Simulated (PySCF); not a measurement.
# Nitrogen: the same states on changed settings

One table from this session's results is given with a row withheld; the runs are named, their logs left out.

Method: unrestricted determinants in a Gaussian basis, no spin-orbit coupling in the energies. Code: PySCF 2.14.0.

**The system**

* Element: nitrogen (Z = 7)
* Basis: cc-pVTZ
* Hamiltonian: the non-relativistic Hamiltonian (point nucleus)
* State 1: N: [He] 2s2 2p3, high-spin 4S determinant
* State 2: N+: [He] 2s2 2p2, high-spin 3P determinant
* Methods: UHF, B3LYP, r2SCAN, MP2, CCSD(T)
* Core shells frozen in the correlated runs: valence: 1s2 (for N)

Outer shells as boxes (Hund's rule):

N [He] 2s2 2p3
```
[He] core
2s [↑↓]
2p [↑ ][↑ ][↑ ]
```

N+ [He] 2s2 2p2
```
[He] core
2s [↑↓]
2p [↑ ][↑ ][  ]
```

The sound run (cc-pVTZ, no relativity, point nucleus, symmetry-adapted start, fine grid, valence correlation) gave:

```
species             method  energy (hartree)
      N                UHF         -54.40069
      N              B3LYP         -54.60178
      N             r2SCAN         -54.57902
      N      MP2 (valence)         -54.49662
      N  CCSD(T) (valence)         -54.51471
     N+                UHF         -53.89017
     N+              B3LYP         -54.06386
     N+             r2SCAN         -54.03523
     N+      MP2 (valence)         -53.96168
     N+  CCSD(T) (valence)         -53.98432
```

One driver process ran all states and methods and kept the integrals in memory. Each run is shown as a PySCF script that sums up its settings (the driver passes frozen orbitals as a list and adds second-order terms of double hybrids); the logs are those of the runs themselves.

The first run:

It was started by

```bash
$ OMP_NUM_THREADS=1 python atomrun2.py TASK.json OUT
```

input.py reads:

```python
from pyscf import gto, scf, dft, mp, cc
import basis_set_exchange as bse
mol = gto.M(atom="N 0 0 0", charge=0, spin=3, symmetry="D2h",
            basis=gto.basis.parse(bse.get_basis("cc-pVTZ", elements=["N"], fmt="nwchem", header=False)))
mf = scf.UHF(mol)
mf.irrep_nelec = {'Ag': (2, 2), 'B1u': (1, 0), 'B2u': (1, 0), 'B3u': (1, 0)}
mf.init_guess = "sap"
mf.max_cycle = 50
mf.kernel()
```

Steps of the session up to this table: Changed run, N: the ladder of methods; Changed run, N+.

One table of the session follows, with a row left open; its other results are not shown here.

Ionisation energy of N:

```
 method  sound run (eV)
    UHF          13.892
  B3LYP               ?
 r2SCAN          14.797
    MP2          14.556
SCS-MP2          14.302
   CCSD          14.414
CCSD(T)          14.433
```

Q: Estimate the row for B3LYP from the others.

**Answer.** sound run (eV): 14.638. In the column «sound run (eV)» it lies between MP2 (14.556) and r2SCAN (14.797).

Run times: 18 of the runs behind this (PySCF) took 0.01 to 0.27 s of wall time each (median 0.14 s), on one thread of Arm Neoverse V2. The hosts were shared, so the times are rough. Work shared with other runs, such as the integrals, isn't counted.
